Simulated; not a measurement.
# Pb: trial inputs

The task: vary one input for Pb at random, run each variation, and where one fails, undo its changes one group at a time.

This is Pb in the hcp structure; at room conditions it is fcc.

Computed with an electronic-structure code (DFT PBE, scalar-relativistic, plane waves, PAW for the reference; the trials change it, as their inputs show, unless a step's input says otherwise).

5 further runs of the same task are left out: 1 for a known fault of the program, 1 that didn't finish, 3 set aside as unsound or not needed.

### Step 1. The system as given

The structure is hexagonal, space group P6_3/mmc (No. 194). The conventional cell has a = 3.472 Å, b = 3.472 Å, c = 5.997 Å, α = 90.00°, β = 90.00°, γ = 120.00°. Around Pb (site symmetry -6m2) lie 12 Pb at 3.47 to 3.61 Å.

Structure file:

```
Pb
1.0
     3.47159    0.00000    0.00000
    -1.73580    3.00649    0.00000
     0.00000    0.00000    5.99739
Pb
2
Direct
  0.33333 0.66667 0.25000
  0.66667 0.33333 0.75000
```

Source of the structure: the Materials Project (structure only). It is taken as it stands there.

### Step 2. The reference input

The input, input.yaml:

```yaml
crystal:
  lattice:
    - [3.4715901269, 0.0, 0.0]
    - [-1.7357950634, 3.0064852414, 0.0]
    - [0.0, 0.0, 5.99738957]
  atoms:
    - { symbol: Pb, position: [0.33333333, 0.66666667, 0.25] }
    - { symbol: Pb, position: [0.66666667, 0.33333333, 0.75] }
basis:
  ecutwfc: 420
kpoints:
  mp_grid: { grid: [6, 6, 4] }
hamiltonian:
  xc: pbe
scf:
  occupations: { method: gaussian, width: 0.1 }
output:
  forces: true
  stress: true
  eigenvalues: true
```

It was run beforehand and gave: -11906.3564 eV/atom at zero smearing, pressure 1.30 GPa, largest force 0.000 eV/Å, no gap on the mesh, in 6 SCF cycles and 2.6 s.

The inputs are trials, many of them unsound on purpose. Their numbers show the effect of the settings and aren't properties of the material. Energies are extrapolated to zero smearing. Many trials also carry a cap on SCF cycles, which stays when other changes are undone.

### Step 3. Trial 1

The input, input.yaml:

```yaml
crystal:
  lattice:
    - [3.4715901269, 0.0, 0.0]
    - [-1.7357950634, 3.0064852414, 0.0]
    - [0.0, 0.0, 5.99738957]
  atoms:
    - { symbol: Pb, position: [0.3333333333, 0.6666666667, 0.25] }
    - { symbol: Pb, position: [0.6666666667, 0.3333333333, 0.75] }
basis:
  ecutwfc: "29 Ry"
  precision: f64
kpoints:
  mp_grid: { grid: [6, 6, 2], shift: [0.5, 0.5, 0.5] }
hamiltonian:
  xc: pbe
scf:
  occupations: { method: gaussian, width: 0.1 }
  max_iter: 30
  convergence: { dr2_threshold: "1e-7 eV" }
output:
  forces: true
  stress: true
  eigenvalues: true
```

Started as:

```console
dft run input.yaml --threads 1 --pin off --max-ram 1331MiB --backend cpu --events-out ev --progress --plain --runs-dir out
```

The log of the run, cut to the lines that bear on the results:

```text
Warning: basis.ecutwfc = 394.565100566826 eV is below the records' recommended 420 eV, and the density's cutoff is lower with it unless basis.ecutrho_ratio is high enough to keep the records' density cutoff: compare with a run at a higher cutoff
Warning: crystal.symmetry: narrowed to the stabiliser of the k-point mesh — unitary ops 24 → 8; excluded 16 operations that carry a point of the 6×6×2 mesh (shift [0.5, 0.5, 0.5]) off the mesh (the run samples exactly the mesh kpoints.mp_grid names, as under crystal.symmetry.detect: [...]
Warning: output.stress: scf.convergence.dr2_threshold = 1e-7 eV (the SCF's general default) is looser than the 2e-10 eV advised for a printed stress (1e-10 eV for each atom of the cell: 2). What an SCF threshold leaves in a stress goes as its square root, and in the free energy as the [...]
Warning: RAYON_NUM_THREADS=1 ignored (pool sized by the plan → 1); use --threads N
[...]
Pseudopotentials: kind: paw
Pseudopotential: Pb, paw, valence charge 14, recommended cutoff 420 eV (normal), Pb.paw
Functional definition: PBE
[...]
Crystal: 2 atoms, lattice volume = 62.596 Å³
Basis set: ecut = 394.565100566826 eV, 1135 PW (Γ), exchange–correlation on 48×48×80 points (8 copies of the dense FFT grid, shifted against one another)
Bands: 18, of which v1, the nominal top of the filled ones, is band 14 counted from 1 (13 counted from 0)
Symmetry: 8 space group operations
k-points: 12 of 72
[...]
SCF iter   1: F=—  HF=-23812.756835 eV  |F-HF|=—  |Δ(HF+E_count)|=         —  Δρ=1.03e-3  dr2=7.91e-4  ethr=1.77e-3  ⟨swp⟩=6.0  Hψ=1012  notcnv=0
[...]
SCF iter   6: F=-23812.755156 eV  HF=-23812.755156 eV  |F-HF|=4.72e-8  |Δ(HF+E_count)|=   5.74e-8  Δρ=1.10e-5  dr2=6.46e-8  ethr=3.57e-10  ⟨swp⟩=6.6  Hψ=881  notcnv=0
[...]
SCF converged after 6 iterations
Free energy (F): -23812.755156 eV
[...]
E sigma→0 (E₀):  -23812.747264 eV
Entropy (-TS):   -0.015785 eV (-7.892 meV/atom)
Fermi energy:    10.561776 eV
[...]
--- Forces (eV/Å), atoms counted from 1 ---
  atom   1  Pb     0.01068045    -0.00616636     0.00000000
  atom   2  Pb    -0.01068045     0.00616636     0.00000000
[...]
--- Stress (GPa, compression-positive) ---
        0.434754       1.684131       0.000000
        1.684131       2.379421       0.000000
        0.000000       0.000000       0.283491
  P = ⅓ Tr σ = 1.0326 GPa (10.326 kbar)
--- Band table (eV; the first three rows and the last of 12) ---
  k-point 0: bands = ["-6.5899", "-6.5850", "-6.5638", "-6.5442", "-6.5019", "-6.4972", "-6.4409", "-6.4334", "-6.3661", "-6.3517", "-0.4222", "1.4861", "8.0730", "13.9773", "14.0262", "14.8778", "16.2274", "16.8397"]
[...]
```

Run time: 1.8 s. Hardware: 1 thread of an x86-64 CPU, shared host; peak memory 0.3 GiB.

The run converges in 6 SCF iterations on 12 irreducible k-points: energy 17.2 meV per atom below the reference, pressure 1.03 GPa, largest force 0.012 eV/Å, no gap on the mesh. It warns that the cutoff lies under the recommended one; that the mesh lowers the symmetry; that the typed SCF threshold is loose for the stress.

### Step 4. Trial 2

Edit input.yaml of step 2 so:

```diff
@@ -6,6 +6,6 @@
   atoms:
-    - { symbol: Pb, position: [0.33333333, 0.66666667, 0.25] }
-    - { symbol: Pb, position: [0.66666667, 0.33333333, 0.75] }
+    - { symbol: Pb, position: [0.3333333333, 0.6666666667, 0.25] }
+    - { symbol: Pb, position: [0.6666666667, 0.3333333333, 0.75] }
 basis:
-  ecutwfc: 420
+  ecutwfc: 280
 kpoints:
```

Started as:

```console
dft run input.yaml --threads 1 --pin off --max-ram 1331MiB --backend cpu --events-out ev --progress --plain --runs-dir out
```

The log of the run, cut to the lines that bear on the results:

```text
Warning: basis.ecutwfc = 280 eV is below the records' recommended 420 eV, and the density's cutoff is lower with it unless basis.ecutrho_ratio is high enough to keep the records' density cutoff: compare with a run at a higher cutoff
Warning: RAYON_NUM_THREADS=1 ignored (pool sized by the plan → 1); use --threads N
[...]
Pseudopotentials: kind: paw
Pseudopotential: Pb, paw, valence charge 14, recommended cutoff 420 eV (normal), Pb.paw
Functional definition: PBE
[...]
Crystal: 2 atoms, lattice volume = 62.596 Å³
Basis set: ecut = 280 eV, 665 PW (Γ), exchange–correlation on 40×40×72 points (8 copies of the dense FFT grid, shifted against one another)
Bands: 18, of which v1, the nominal top of the filled ones, is band 14 counted from 1 (13 counted from 0)
Symmetry: 24 space group operations
Space group: P63/mmc (ITA 194), of the structure as read, at distance tolerance 4.0e-5 Å
k-points: 21 of 144
[...]
SCF iter   1: F=—  HF=-23812.443259 eV  |F-HF|=—  |Δ(HF+E_count)|=         —  Δρ=6.14e-3  dr2=8.91e-3  ethr=1.77e-3  ⟨swp⟩=5.8  Hψ=1645  notcnv=0
[...]
SCF iter   6: F=-23812.439426 eV  HF=-23812.439426 eV  |F-HF|=9.82e-9  |Δ(HF+E_count)|=   3.78e-8  Δρ=8.92e-6  dr2=5.35e-8  ethr=3.57e-10  ⟨swp⟩=4.3  Hψ=1830  notcnv=0
[...]
SCF converged after 6 iterations
Free energy (F): -23812.439426 eV
[...]
E sigma→0 (E₀):  -23812.434259 eV
Entropy (-TS):   -0.010335 eV (-5.167 meV/atom)
Fermi energy:    10.603970 eV
[...]
--- Forces (eV/Å), atoms counted from 1 ---
  atom   1  Pb    -0.00000000    -0.00000000     0.00000000
  atom   2  Pb     0.00000000     0.00000000     0.00000000
[...]
--- Stress (GPa, compression-positive) ---
        2.041206      -0.000000       0.000000
       -0.000000       2.041206       0.000000
        0.000000       0.000000       0.617500
  P = ⅓ Tr σ = 1.5666 GPa (15.666 kbar)
--- Band table (eV; the first three rows and the last of 21) ---
  k-point 0: bands = ["-6.6404", "-6.6330", "-6.6006", "-6.6006", "-6.5917", "-6.5917", "-6.4946", "-6.4946", "-6.3759", "-6.3759", "-1.0450", "1.9489", "6.3616", "16.5525", "16.5525", "16.7899", "18.0706", "18.0706"]
[...]
```

Run time: 1.9 s. Hardware: 1 thread of an x86-64 CPU, shared host; peak memory 0.29 GiB.

The run converges in 6 SCF iterations on 21 irreducible k-points: energy 139 meV per atom above the reference, pressure 1.57 GPa, no gap on the mesh. It warns that the cutoff lies under the recommended one.

### Step 5. Trial 3

The input, input.yaml:

```yaml
crystal:
  lattice:
    - [3.4715901269, 0.0, 0.0]
    - [-1.7357950634, 3.0064852414, 0.0]
    - [0.0, 0.0, 5.99738957]
  atoms:
    - { symbol: Pb, position: [0.3333333333, 0.6666666667, 0.25] }
    - { symbol: Pb, position: [0.6666666667, 0.3333333333, 0.75] }
basis: {}
kpoints:
  mp_grid: { grid: [3, 3, 1] }
hamiltonian:
  xc: pbe
scf:
  occupations: { method: gaussian, width: 0.1 }
output:
  forces: true
  stress: true
  eigenvalues: true
```

Started as:

```console
dft run input.yaml --threads 1 --pin off --max-ram 1331MiB --backend cpu --events-out ev --progress --plain --runs-dir out
```

The log of the run, cut to the lines that bear on the results:

```text
[...]
SCF converged after 6 iterations
Free energy (F): -23812.924462 eV
[...]
E sigma→0 (E₀):  -23812.914475 eV
Entropy (-TS):   -0.019974 eV (-9.987 meV/atom)
Fermi energy:    9.761878 eV
[...]
--- Forces (eV/Å), atoms counted from 1 ---
  atom   1  Pb     0.00000000     0.00000000     0.00000000
  atom   2  Pb    -0.00000000    -0.00000000     0.00000000
[...]
--- Stress (GPa, compression-positive) ---
       -1.957935       0.000000       0.000000
        0.000000      -1.957935       0.000000
        0.000000       0.000000      -0.638577
  P = ⅓ Tr σ = -1.5181 GPa (-15.181 kbar)
--- Band table (eV) ---
  k-point 0: bands = ["-6.6595", "-6.6595", "-6.6520", "-6.6496", "-6.6447", "-6.6447", "-6.5113", "-6.5113", "-6.3964", "-6.3964", "-1.0757", "1.9066", "6.3600", "16.4922", "16.4922", "16.7551", "17.9928", "17.9928"]
[...]
```

Wall time 1.1 s (1 thread of an x86-64 CPU, shared host); peak memory 0.29 GiB.

The run converges in 6 SCF iterations on 3 irreducible k-points: energy 101 meV per atom below the reference, pressure -1.52 GPa, no gap on the mesh.

### Step 6. Trial 4

The input, input.yaml:

```yaml
crystal:
  lattice:
    - [3.4715901269, 0.0, 0.0]
    - [-1.7357950634, 3.0064852414, 0.0]
    - [0.0, 0.0, 5.99738957]
  atoms:
    - { symbol: Pb, position: [0.3333333333, 0.6666666667, 0.25] }
    - { symbol: Pb, position: [0.6666666667, 0.3333333333, 0.75] }
total_charge: -0.5
basis:
  ecutwfc: "20 Ha"
kpoints:
  mp_grid: { grid: [6, 4, 5] }
hamiltonian:
  xc: pbe
  dispersion: d2
scf:
  occupations: { method: gaussian, width: 0.1 }
  convergence: { dr2_threshold: "1e-4 eV" }
  max_iter: 64
output:
  forces: true
  stress: true
  eigenvalues: true
```

Started as:

```console
dft run input.yaml --threads 1 --pin off --max-ram 1331MiB --backend cpu --events-out ev --progress --plain --runs-dir out
```

The log of the run:

```text
Error: YAML parse error: error: line 16 column 15: hamiltonian.dispersion: `d2` is not `none`, `rvv10`, `d3bj`, `d3bjatm`, `d4` or a map `{method: …, s8: …, a1: …, a2_bohr: …}` (numbers without units, a2 in bohr) or `{method: …, functional: …}`
  --> <input>:16:15
   |
14 | hamiltonian:
15 |   xc: pbe
16 |   dispersion: d2
   |               ^ hamiltonian.dispersion: `d2` is not `none`, `rvv10`, `d3bj`, `d3bjatm`, `d4` or a map `{method: …, s8: …, a1: …, a2_bohr: …}` (numbers without units, a2 in bohr) or `{method: …, functional: …}`
17 | scf:
18 |   occupations: { method: gaussian, width: 0.1 }
   |
```

Run time: 0.02 s. Hardware: 1 thread, shared host; peak memory 0.05 GiB.

The program refuses the input.

(Part 1 of 2 ends here.)
